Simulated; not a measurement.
# PbF4: a trial structure relaxed

Where does PbF4 go from the start given, structure reported for this formula (I4/mmm, No. 139)?

Program: an electronic-structure code. Level of theory: DFT PBE, scalar-relativistic, plane waves, PAW. These are calculated values, not measurements.

## 1. Starting point

Symmetry: I4/mmm, No. 139, tetragonal system. Conventional cell: a = 4.247 Å, b = 4.247 Å, c = 8.030 Å, α = 90.00°, β = 90.00°, γ = 90.00°. Around Pb (site symmetry 4/mmm) lie 6 F at 1.97 to 2.12 Å. F (site symmetry 4mm) has 1 Pb at 1.97 Å as nearest neighbours. F (site symmetry mmm) is surrounded by 2 Pb at 2.12 Å.

Coordinates:

```cif
data_structure
_symmetry_space_group_name_H-M 'I4/mmm'
_symmetry_Int_Tables_number 139
_cell_length_a 4.2470
_cell_length_b 4.2470
_cell_length_c 8.0300
_cell_angle_alpha 90.000
_cell_angle_beta 90.000
_cell_angle_gamma 90.000
_cell_volume 144.84
loop_
_atom_site_label
_atom_site_type_symbol
_atom_site_symmetry_multiplicity
_atom_site_Wyckoff_symbol
_atom_site_fract_x
_atom_site_fract_y
_atom_site_fract_z
_atom_site_occupancy
Pb1 Pb 2 a 0.00000 0.00000 0.00000 1
F1 F 4 e 0.00000 0.00000 0.24500 1
F2 F 4 c 0.00000 0.50000 0.00000 1
```

## 2. Probe: one point at the start

File input.yaml:

```yaml
crystal:
  lattice:
    - [-2.1235, 2.1235, 4.015]
    - [2.1235, -2.1235, 4.015]
    - [2.1235, 2.1235, -4.015]
  atoms:
    - { symbol: Pb, position: [0.0, 0.0, 0.0] }
    - { symbol: F, position: [0.245, 0.245, 0.0] }
    - { symbol: F, position: [0.755, 0.755, 0.0] }
    - { symbol: F, position: [0.5, 0.0, 0.5] }
    - { symbol: F, position: [0.0, 0.5, 0.5] }
basis:
  ecutwfc: 420
kpoints:
  mp_grid: { grid: [6, 6, 6] }
hamiltonian:
  xc: pbe
scf:
  occupations: { method: gaussian, width: 0.1 }
  lower_state_search: "off"
output:
  forces: true
  stress: true
  eigenvalues: true
```

Run with:

```console
$ dft run input.yaml --threads 1 --pin off --max-ram 2560MiB --backend cpu --events-out ev --progress --plain --runs-dir out
```

Log, cut to the lines that bear on the results:

```text
Warning: RAYON_NUM_THREADS=1 ignored (pool sized by the plan → 1); use --threads N
[...]
Pseudopotentials: kind: paw
Pseudopotential: Pb, paw, valence charge 14, recommended cutoff 420 eV (normal), Pb.paw
Pseudopotential: F, paw, valence charge 7, recommended cutoff 420 eV (normal), F.paw
Functional definition: PBE
[...]
Crystal: 5 atoms, lattice volume = 72.419 Å³
Basis set: ecut = 420 eV, 1405 PW (Γ), exchange–correlation on 72×72×72 points (8 copies of the dense FFT grid, shifted against one another)
Bands: 26, of which v1, the nominal top of the filled ones, is band 21 counted from 1 (20 counted from 0)
Symmetry: 16 space group operations
Space group: I4/mmm (ITA 139), of the structure as read, at distance tolerance 4.2e-5 Å
[...]
SCF converged after 6 iterations
Free energy (F): -15137.778720 eV
[...]
E sigma→0 (E₀):  -15137.778720 eV
Fermi energy:    2.987632 eV
[...]
--- Forces (eV/Å), atoms counted from 1 ---
  atom   1  Pb    -0.00000000     0.00000000    -0.00000000
  atom   2  F      0.00000000     0.00000000     0.54877371
  atom   3  F      0.00000000     0.00000000    -0.54877371
  atom   4  F      0.00000000     0.00000000     0.00000000
  atom   5  F      0.00000000     0.00000000     0.00000000
[...]
--- Stress (GPa, compression-positive) ---
        7.826280       0.000000       0.000000
        0.000000       7.826280       0.000000
       -0.000000       0.000000       6.943632
  P = ⅓ Tr σ = 7.5321 GPa (75.321 kbar)
--- Band table (eV; the first three rows and the last of 30) ---
[... band rows left out ...]
[...]
```

Wall time 3.3 s (1 thread of Arm Neoverse V2, shared host); peak memory 0.35 GiB.

Read-out: pressure 7.5 GPa, largest force 0.55 eV/Å, gap on this mesh 2.22 eV. Stress or forces are large, so a loose relaxation on a coarse mesh comes first.

## 3. Rough relaxation on the coarse mesh

input.yaml, as its differences from that of step 2:

```diff
@@ -24 +24,6 @@
   eigenvalues: true
+relax:
+  adjacent_minimum: "off"
+  f_tol: 0.04
+  max_steps: 70
+  cell: { stress_tol: 0.4 }
```

Run with:

```console
$ dft run input.yaml --threads 1 --pin off --max-ram 2560MiB --backend cpu --events-out ev --progress --plain --runs-dir out
```

Log:

```text
Warning: RAYON_NUM_THREADS=1 ignored (pool sized by the plan → 1); use --threads N
Engine: dft, aarch64-unknown-linux-gnu
[... 4 set-up lines as earlier in the session ...]
  parameter kappa = 0.804
  parameter beta = 0.06672455060314922
  exchange = pbe_x(kappa = kappa, mu = beta*pi^2/3)
  correlation = pbe_c(beta = beta)
Crystal: 5 atoms, lattice volume = 72.419 Å³
Basis set: ecut = 420 eV, 1405 PW (Γ), exchange–correlation on 72×72×72 points (8 copies of the dense FFT grid, shifted against one another)
Bands: 26, of which v1, the nominal top of the filled ones, is band 21 counted from 1 (20 counted from 0)
[... 2 set-up lines as earlier in the session ...]
k-points: 30 of 216
Non-local potential: Pb, projectors of the file, l = 0: 2, l = 1: 2, l = 2: 2, l = 3: 2
Non-local potential: F, projectors of the file, l = 0: 2, l = 1: 2, l = 2: 1
PAW form: soft (Blöchl's): semilocal exchange-correlation on the pseudo side does not see the compensation charge
PAW one-centre angular grid: Pb, 590 points (default); XC on 64 Gauss nodes
PAW one-centre angular grid: F, 110 points (default); XC on 64 Gauss nodes
Initial density: superposition of atomic densities (neutral atoms: chi_scale 0, normalization atom), corrected by the library's trained network
Initial wavefunctions: pseudopotential atomic-orbital guess
Functional: x = pbe(κ = 0.804, μ = 0.2195149727645171), c = pbe(β = 0.06672455060314922)
SCF iter   1: F=—  HF=-15137.776996 eV  |F-HF|=—  |Δ(HF+E_count)|=         —  Δρ=2.63e-3  dr2=1.18e-3  ethr=1.77e-3  ⟨swp⟩=6.4  Hψ=3760  notcnv=0
preconditioner: auto → none  [insulator: Δε(μ)=2.230 eV  Ē_g=18.321 eV  σ=0.100 eV  W_gap=1.00  n_scr=14 (ndim 8)  ℏωp=28.3 eV  f_vac=0.145  D(μ)=0.00/eV (n_scr^D=0)  ε∞_Penn≈3.4]
SCF iter   2: F=—  HF=-15137.778560 eV  |F-HF|=—  |Δ(HF+E_count)|=   1.56e-3  Δρ=1.01e-3  dr2=2.65e-4  ethr=2.80e-6  ⟨swp⟩=2.4  Hψ=1591  notcnv=0
SCF iter   3: F=—  HF=-15137.778719 eV  |F-HF|=—  |Δ(HF+E_count)|=   1.59e-4  Δρ=9.01e-4  dr2=2.96e-4  ethr=6.32e-7  ⟨swp⟩=2.0  Hψ=1279  notcnv=0
SCF iter   4: F=—  HF=-15137.778694 eV  |F-HF|=—  |Δ(HF+E_count)|=   2.43e-5  Δρ=1.00e-4  dr2=1.86e-6  ethr=6.32e-7  ⟨swp⟩=2.2  Hψ=1095  notcnv=0
SCF iter   5: F=—  HF=-15137.778720 eV  |F-HF|=—  |Δ(HF+E_count)|=   2.57e-5  Δρ=2.43e-5  dr2=1.80e-7  ethr=4.44e-9  ⟨swp⟩=2.0  Hψ=1287  notcnv=0
SCF iter   6: F=-15137.778720 eV  HF=-15137.778720 eV  |F-HF|=3.55e-8  |Δ(HF+E_count)|=   1.53e-7  Δρ=1.04e-5  dr2=3.43e-8  ethr=2.38e-10  ⟨swp⟩=8.7  Hψ=3715  notcnv=0
SCF 1 converged in 6 iterations: F = -15137.778720 eV  dr2 = 3.43e-8
relax step   1: F+E_penalty+E_count = -15137.77872010 eV  Δ(F+E_penalty+E_count) = +0.000e0 eV  max|allowed force component| = 5.488e-1 eV/Å  Δτ_max = 0.0000 Å  P = +7.532 GPa  Ω = 72.419 Å³  (6 SCF iters, dr2 threshold 1.00e-7 eV, accepted)
Crystal: 5 atoms, lattice volume = 79.615 Å³
Basis set: ecut = 420 eV, 1541 PW (Γ), exchange–correlation on 72×72×72 points (8 copies of the dense FFT grid, shifted against one another)
Initial density: handed on by an earlier stage of this run
Initial wavefunctions: those handed on with the density
iter 1 solved again at ethr=1.68e-4 eV; its pass at ethr=3.10e-3 eV (dr2=7.04e-2 eV) is discarded
SCF iter   1: F=—  HF=-15137.878686 eV  |F-HF|=—  |Δ(HF+E_count)|=         —  Δρ=1.82e-2  dr2=6.79e-2  ethr=1.68e-4  ⟨swp⟩=1.0  Hψ=4602  notcnv=0
preconditioner: auto → none  [insulator: Δε(μ)=2.033 eV  Ē_g=17.656 eV  σ=0.100 eV  W_gap=1.00  n_scr=14 (ndim 8)  ℏωp=27.0 eV  f_vac=0.219  D(μ)=0.00/eV (n_scr^D=0)  ε∞_Penn≈3.3]
SCF iter   2: F=—  HF=-15137.865835 eV  |F-HF|=—  |Δ(HF+E_count)|=   1.29e-2  Δρ=8.60e-3  dr2=1.24e-2  ethr=1.62e-4  ⟨swp⟩=2.0  Hψ=1440  notcnv=0
SCF iter   3: F=—  HF=-15137.867994 eV  |F-HF|=—  |Δ(HF+E_count)|=   2.16e-3  Δρ=5.44e-3  dr2=1.23e-2  ethr=2.95e-5  ⟨swp⟩=2.0  Hψ=1452  notcnv=0
SCF iter   4: F=—  HF=-15137.865982 eV  |F-HF|=—  |Δ(HF+E_count)|=   2.01e-3  Δρ=1.78e-3  dr2=4.49e-4  ethr=2.92e-5  ⟨swp⟩=2.2  Hψ=1421  notcnv=0
SCF iter   5: F=—  HF=-15137.866144 eV  |F-HF|=—  |Δ(HF+E_count)|=   1.62e-4  Δρ=3.40e-4  dr2=3.43e-5  ethr=1.07e-6  ⟨swp⟩=2.7  Hψ=1346  notcnv=0
SCF iter   6: F=—  HF=-15137.866143 eV  |F-HF|=—  |Δ(HF+E_count)|=   1.10e-6  Δρ=8.63e-5  dr2=2.39e-6  ethr=8.17e-8  ⟨swp⟩=2.0  Hψ=1200  notcnv=0
SCF iter   7: F=-15137.866143 eV  HF=-15137.866143 eV  |F-HF|=5.41e-8  |Δ(HF+E_count)|=   4.70e-7  Δρ=1.80e-5  dr2=9.15e-8  ethr=1.19e-9  ⟨swp⟩=8.5  Hψ=3656  notcnv=0
SCF 2 converged in 7 iterations: F = -15137.866143 eV  dr2 = 9.15e-8
relax step   2: F+E_penalty+E_count = -15137.86614321 eV  Δ(F+E_penalty+E_count) = -8.742e-2 eV  max|allowed force component| = 1.108e-2 eV/Å  Δτ_max = 0.0605 Å  P = -0.413 GPa  Ω = 79.615 Å³  energy of the carried Pulay correction = -2.757e-2 eV  (7 SCF iters, dr2 threshold 5.00e-7 eV, accepted)
Crystal: 5 atoms, lattice volume = 78.729 Å³
iter 1 solved again at ethr=5.57e-6 eV; its pass at ethr=3.10e-3 eV (dr2=2.34e-3 eV) is discarded
SCF iter   1: F=—  HF=-15137.870528 eV  |F-HF|=—  |Δ(HF+E_count)|=         —  Δρ=4.97e-3  dr2=2.29e-3  ethr=5.57e-6  ⟨swp⟩=2.0  Hψ=4247  notcnv=0
preconditioner: auto → none  [insulator: Δε(μ)=2.000 eV  Ē_g=17.753 eV  σ=0.100 eV  W_gap=1.00  n_scr=14 (ndim 8)  ℏωp=27.1 eV  f_vac=0.190  D(μ)=0.00/eV (n_scr^D=0)  ε∞_Penn≈3.3]
SCF iter   2: F=—  HF=-15137.870742 eV  |F-HF|=—  |Δ(HF+E_count)|=   2.14e-4  Δρ=2.32e-3  dr2=4.66e-4  ethr=5.45e-6  ⟨swp⟩=2.2  Hψ=1358  notcnv=0
SCF iter   3: F=—  HF=-15137.871078 eV  |F-HF|=—  |Δ(HF+E_count)|=   3.37e-4  Δρ=1.21e-3  dr2=7.59e-4  ethr=1.11e-6  ⟨swp⟩=2.0  Hψ=1405  notcnv=0
SCF iter   4: F=—  HF=-15137.870933 eV  |F-HF|=—  |Δ(HF+E_count)|=   1.46e-4  Δρ=2.36e-4  dr2=1.85e-5  ethr=1.11e-6  ⟨swp⟩=2.0  Hψ=1089  notcnv=0
SCF iter   5: F=—  HF=-15137.870932 eV  |F-HF|=—  |Δ(HF+E_count)|=   7.74e-7  Δρ=5.65e-5  dr2=1.50e-6  ethr=4.40e-8  ⟨swp⟩=2.0  Hψ=1093  notcnv=0
SCF iter   6: F=-15137.870932 eV  HF=-15137.870932 eV  |F-HF|=1.66e-9  |Δ(HF+E_count)|=   3.52e-7  Δρ=1.21e-5  dr2=3.58e-8  ethr=1.19e-9  ⟨swp⟩=6.5  Hψ=3417  notcnv=0
SCF 3 converged in 6 iterations: F = -15137.870932 eV  dr2 = 3.58e-8
relax step   3: F+E_penalty+E_count = -15137.87093159 eV  Δ(F+E_penalty+E_count) = -4.788e-3 eV  max|allowed force component| = 1.484e-2 eV/Å  Δτ_max = 0.0176 Å  P = +0.013 GPa  Ω = 78.729 Å³  energy of the carried Pulay correction = -2.431e-2 eV  (6 SCF iters, dr2 threshold 5.00e-7 eV, accepted)
[... from here on, the SCF cycles and remarks between the steps are left out ...]
relax step   4: F+E_penalty+E_count = -15137.91417293 eV  Δ(F+E_penalty+E_count) = -4.324e-2 eV  max|allowed force component| = 1.640e-2 eV/Å  Δτ_max = 0.0000 Å  P = +1.078 GPa  Ω = 78.729 Å³  stress off target by 1.16e0 GPa  SCF on the basis re-selected at this cell (its energy is not comparable with the rows above)  (7 SCF iters)
relax step   5: F+E_penalty+E_count = -15137.91512827 eV  Δ(F+E_penalty+E_count) = -9.553e-4 eV  max|allowed force component| = 7.295e-4 eV/Å  Δτ_max = 0.0330 Å  P = +0.405 GPa  Ω = 80.606 Å³  energy of the carried Pulay correction = -7.766e-3 eV  (6 SCF iters, dr2 threshold 5.00e-7 eV, accepted)
relax step   6: F+E_penalty+E_count = -15137.90966693 eV  Δ(F+E_penalty+E_count) = +5.461e-3 eV  max|allowed force component| = 1.384e-2 eV/Å  Δτ_max = 0.0306 Å  P = +0.034 GPa  Ω = 82.186 Å³  energy of the carried Pulay correction = -1.563e-2 eV  (6 SCF iters, dr2 threshold 5.00e-7 eV, accepted)
relax step   7: F+E_penalty+E_count = -15137.92813523 eV  Δ(F+E_penalty+E_count) = -1.847e-2 eV  max|allowed force component| = 1.482e-2 eV/Å  Δτ_max = 0.0000 Å  P = +0.181 GPa  Ω = 82.186 Å³  stress off target by 5.35e-1 GPa  SCF on the basis re-selected at this cell (its energy is not comparable with the rows above)  (7 SCF iters)
relax step   8: F+E_penalty+E_count = -15137.92573419 eV  Δ(F+E_penalty+E_count) = +2.401e-3 eV  max|allowed force component| = 2.816e-2 eV/Å  Δτ_max = 0.0244 Å  P = +0.086 GPa  Ω = 83.302 Å³  energy of the carried Pulay correction = -4.197e-3 eV  (6 SCF iters, dr2 threshold 5.00e-7 eV, accepted)
relax step   9: F+E_penalty+E_count = -15137.93023719 eV  Δ(F+E_penalty+E_count) = -4.503e-3 eV  max|allowed force component| = 2.814e-2 eV/Å  Δτ_max = 0.0000 Å  P = +0.118 GPa  Ω = 83.302 Å³  stress off target by 4.75e-1 GPa  SCF on the basis re-selected at this cell (its energy is not comparable with the rows above)  (6 SCF iters)
relax step  10: F+E_penalty+E_count = -15137.92733501 eV  Δ(F+E_penalty+E_count) = +2.902e-3 eV  max|allowed force component| = 1.233e-2 eV/Å  Δτ_max = 0.0227 Å  P = -0.009 GPa  Ω = 84.360 Å³  energy of the carried Pulay correction = -3.843e-3 eV  (6 SCF iters, dr2 threshold 5.00e-7 eV, accepted)
iter 1 solved again at ethr=4.69e-8 eV; its pass at ethr=3.10e-3 eV (dr2=1.97e-5 eV) is discarded
SCF iter   1: F=—  HF=-15137.930669 eV  |F-HF|=—  |Δ(HF+E_count)|=         —  Δρ=2.21e-4  dr2=3.51e-6  ethr=4.69e-8  ⟨swp⟩=4.0  Hψ=6143  notcnv=0
preconditioner: auto → none  [insulator: Δε(μ)=2.022 eV  Ē_g=17.541 eV  σ=0.100 eV  W_gap=1.00  n_scr=14 (ndim 8)  ℏωp=26.2 eV  f_vac=0.251  D(μ)=0.00/eV (n_scr^D=0)  ε∞_Penn≈3.2]
SCF iter   2: F=—  HF=-15137.931321 eV  |F-HF|=—  |Δ(HF+E_count)|=   6.52e-4  Δρ=1.04e-4  dr2=1.12e-6  ethr=8.35e-9  ⟨swp⟩=2.0  Hψ=1410  notcnv=0
SCF iter   3: F=—  HF=-15137.931517 eV  |F-HF|=—  |Δ(HF+E_count)|=   1.96e-4  Δρ=4.95e-5  dr2=2.33e-7  ethr=2.66e-9  ⟨swp⟩=2.0  Hψ=1085  notcnv=0
SCF iter   4: F=—  HF=-15137.931566 eV  |F-HF|=—  |Δ(HF+E_count)|=   4.92e-5  Δρ=5.58e-6  dr2=1.06e-8  ethr=5.54e-10  ⟨swp⟩=2.0  Hψ=1395  notcnv=0
SCF iter   5: F=—  HF=-15137.931566 eV  |F-HF|=—  |Δ(HF+E_count)|=   2.52e-7  Δρ=4.30e-6  dr2=1.16e-8  ethr=7.62e-12  ⟨swp⟩=6.1  Hψ=3514  notcnv=0
SCF iter   6: F=-15137.931566 eV  HF=-15137.931566 eV  |F-HF|=2.60e-9  |Δ(HF+E_count)|=   2.39e-8  Δρ=7.31e-7  dr2=1.72e-10  ethr=7.62e-12  ⟨swp⟩=3.2  Hψ=2919  notcnv=0
SCF 11 converged in 6 iterations: F = -15137.931566 eV  dr2 = 1.72e-10
relax step  11: F+E_penalty+E_count = -15137.93156618 eV  Δ(F+E_penalty+E_count) = -4.231e-3 eV  max|allowed force component| = 1.202e-2 eV/Å  Δτ_max = 0.0000 Å  P = +0.019 GPa  Ω = 84.360 Å³  stress off target by 1.96e-2 GPa  SCF on the basis re-selected at this cell (its energy is not comparable with the rows above)  (6 SCF iters)
basis re-selected at this cell: Δ(F+E_penalty+E_count) = -4.231e-3 eV, ΔP = +0.028 GPa vs the last step (what re-selecting the basis moved, of the pressure what is left beyond the Pulay correction that the steps carried, after the strain that the cell walked since its last selection, with what the two solves' SCF thresholds leave and, on support functions, any second-order correction that the steps lacked; it is no measure of the basis error at this ecutwfc). This SCF's stress stands 1.96e-2 GPa from its target on what of the cell is left free (relax.cell.stress_tol is 4.00e-1 GPa) and its largest allowed force component is 1.20e-2 eV/Å (relax.f_tol is 4.00e-2 eV/Å): within both
SCF converged after 6 iterations
Free energy (F): -15137.931566 eV
Harris-Foulkes:  -15137.931566 eV  (|F-HF|=2.60e-9)
Internal energy: -15137.931566 eV  (E = F + TS)
E sigma→0 (E₀):  -15137.931566 eV
Fermi energy:    1.196652 eV
--- Per-component energies (eV) ---
  E_band       = -330.106738
  E_kinetic    = 1110.902898
  E_local      = -4035.085928  (includes V_loc(G=0)·N_el)
  E_nonlocal   = 649.670904
  E_hartree    = 1547.475061
  E_xc         = -531.781924
  E_vxc        = -531.660671  (∫ρ·V_xc dr)
  E_paw        = -11220.318713  (= ΣΔE_a)
  E_vpaw       = -618.892132  (= ΣTr[D̂ρ^β])
  E_aug_tail   = 0.008136  (compensation charges beyond the density's cutoff)
  E_ewald      = -2658.802001
  E_smearing   = -0.000000  (= −TS)
  E_closure    = 0.000000  (closes the sum)
  Σ components = -15137.931566   (vs F -15137.931566, Δ=0.00e0)
--- Forces (eV/Å), atoms counted from 1 ---
  atom   1  Pb    -0.00000000     0.00000000     0.00000000
  atom   2  F      0.00000000    -0.00000000    -0.01202433
  atom   3  F      0.00000000     0.00000000     0.01202433
  atom   4  F      0.00000000     0.00000000     0.00000000
  atom   5  F      0.00000000     0.00000000     0.00000000
  max |Σ_I F_I| component: 6.94e-18 eV/Å
--- Stress (GPa, compression-positive) ---
        0.018954       0.000000       0.000000
        0.000000       0.018954      -0.000000
        0.000000      -0.000000       0.019569
  P = ⅓ Tr σ = 0.0192 GPa (0.192 kbar)
--- Band table (eV; the first three rows and the last of 30) ---
  k-point 0: bands = ["-20.4138", "-20.2038", "-20.1465", "-19.5263", "-13.8307", "-13.8307", "-13.8301", "-13.1879", "-13.1847", "-3.7507", "-3.4863", "-3.4863", "-2.6455", "-0.8164", "-0.8164", "-0.7596", "-0.5814", "-0.5337", "-0.5337", "-0.0625", "-0.0625", "2.2056", "10.6888", "11.8449", "11.8449", "12.7398"]
  k-point 1: bands = ["-20.3358", "-20.1503", "-20.1220", "-19.5436", "-13.8419", "-13.8370", "-13.8352", "-13.4638", "-13.2741", "-5.3213", "-2.9106", "-2.5308", "-1.8633", "-0.9895", "-0.9661", "-0.7116", "-0.6156", "-0.3611", "-0.3334", "-0.3115", "-0.0576", "2.7358", "10.5535", "11.0063", "12.1593", "12.2834"]
  k-point 2: bands = ["-20.1983", "-20.0441", "-20.0358", "-19.5781", "-13.9756", "-13.8661", "-13.8495", "-13.8441", "-13.4723", "-6.4657", "-2.2774", "-1.6697", "-1.2501", "-1.2329", "-0.9359", "-0.6950", "-0.5032", "-0.4870", "-0.1484", "-0.0727", "-0.0051", "4.1201", "9.3960", "9.7075", "11.3287", "13.0776"]
  k-point 29: bands = ["-20.3403", "-20.2054", "-20.0870", "-19.6740", "-13.8298", "-13.8261", "-13.8261", "-13.1879", "-13.1789", "-3.9944", "-3.5610", "-3.5610", "-2.1164", "-1.0959", "-0.9110", "-0.9110", "-0.6996", "-0.4857", "-0.4857", "0.0742", "0.0742", "2.7599", "9.8308", "12.0202", "12.0892", "12.0892"]
--- Relaxed structure (7 steps of the walk, 7 accepted, 4 SCFs on fresh bases) ---
  F+E_penalty+E_count = -15137.93156618 eV   max|allowed force component| = 1.202e-2 eV/Å   (the final SCF, on the basis selected at the relaxed cell)
  cell:  # Å, volume = 84.3603 Å³
    - [-2.188706063408922, 2.188706063408922, 4.4025412088806934]
    - [2.188706063408922, -2.188706063408922, 4.4025412088806934]
    - [2.188706063408922, 2.188706063408922, -4.4025412088806934]
  atoms:
    - { symbol: Pb, position: [3.456485132705967e-19, 3.456485132705967e-19, -6.819915423654616e-36] }
    - { symbol: F, position: [0.22588109535980125, 0.22588109535980125, 3.487225760118389e-35] }
    - { symbol: F, position: [0.7741189046401987, 0.7741189046401987, -1.0473966074376517e-36] }
    - { symbol: F, position: [0.5, 3.456485132705966e-19, 0.5] }
    - { symbol: F, position: [3.456485132705967e-19, 0.5, 0.5] }
```

Run time: 46 s. Hardware: 1 thread of Arm Neoverse V2, shared host; peak memory 0.37 GiB.

The steps of the relaxation:

```
step  energy from step 1 (eV/cell)  largest force component (eV/Å)  pressure (GPa)  volume (Å³)
   1                        0.0000                          0.5488            7.53        72.42
   2                       -0.0874                          0.0111           -0.41        79.61
   3                       -0.0922                          0.0148            0.01        78.73
   4                       -0.1355                          0.0164            1.08        78.73
   5                       -0.1364                          0.0007            0.41        80.61
   6                       -0.1309                          0.0138            0.03        82.19
   7                       -0.1494                          0.0148            0.18        82.19
   8                       -0.1470                          0.0282            0.09        83.30
   9                       -0.1515                          0.0281            0.12        83.30
  10                       -0.1486                          0.0123           -0.01        84.36
  11                       -0.1528                          0.0120            0.02        84.36
```

Step 1 is the start. Steps 4, 7, 9, 11 each repeat the geometry before them on a plane-wave basis chosen anew, so the energy can jump there without any move. The walk judges its steps with a correction for the finite basis (Pulay term) that this column leaves out, so accepted steps can climb here and lower ones be refused.

Lengths and angles in the start's conventional setting:

|  | before | after | change |
| --- | --- | --- | --- |
| a (Å) | 4.247 | 4.377 | +3.1 % |
| b (Å) | 4.247 | 4.377 | +3.1 % |
| c (Å) | 8.030 | 8.805 | +9.7 % |
| volume (Å³/atom) | 14.48 | 16.87 | +16.5 % |
| shortest distance (Å) | 1.967 | 1.989 | +1.1 % |
| space group (0.01 Å) | I4/mmm | I4/mmm | same |

The end holds layers, chains or molecules that no bond joins, and this functional has no dispersion term, so the space between them comes out too large.

The run keeps the 16 symmetry operations of the start, so it could not have lowered the symmetry.

[end of part 1 of 3]
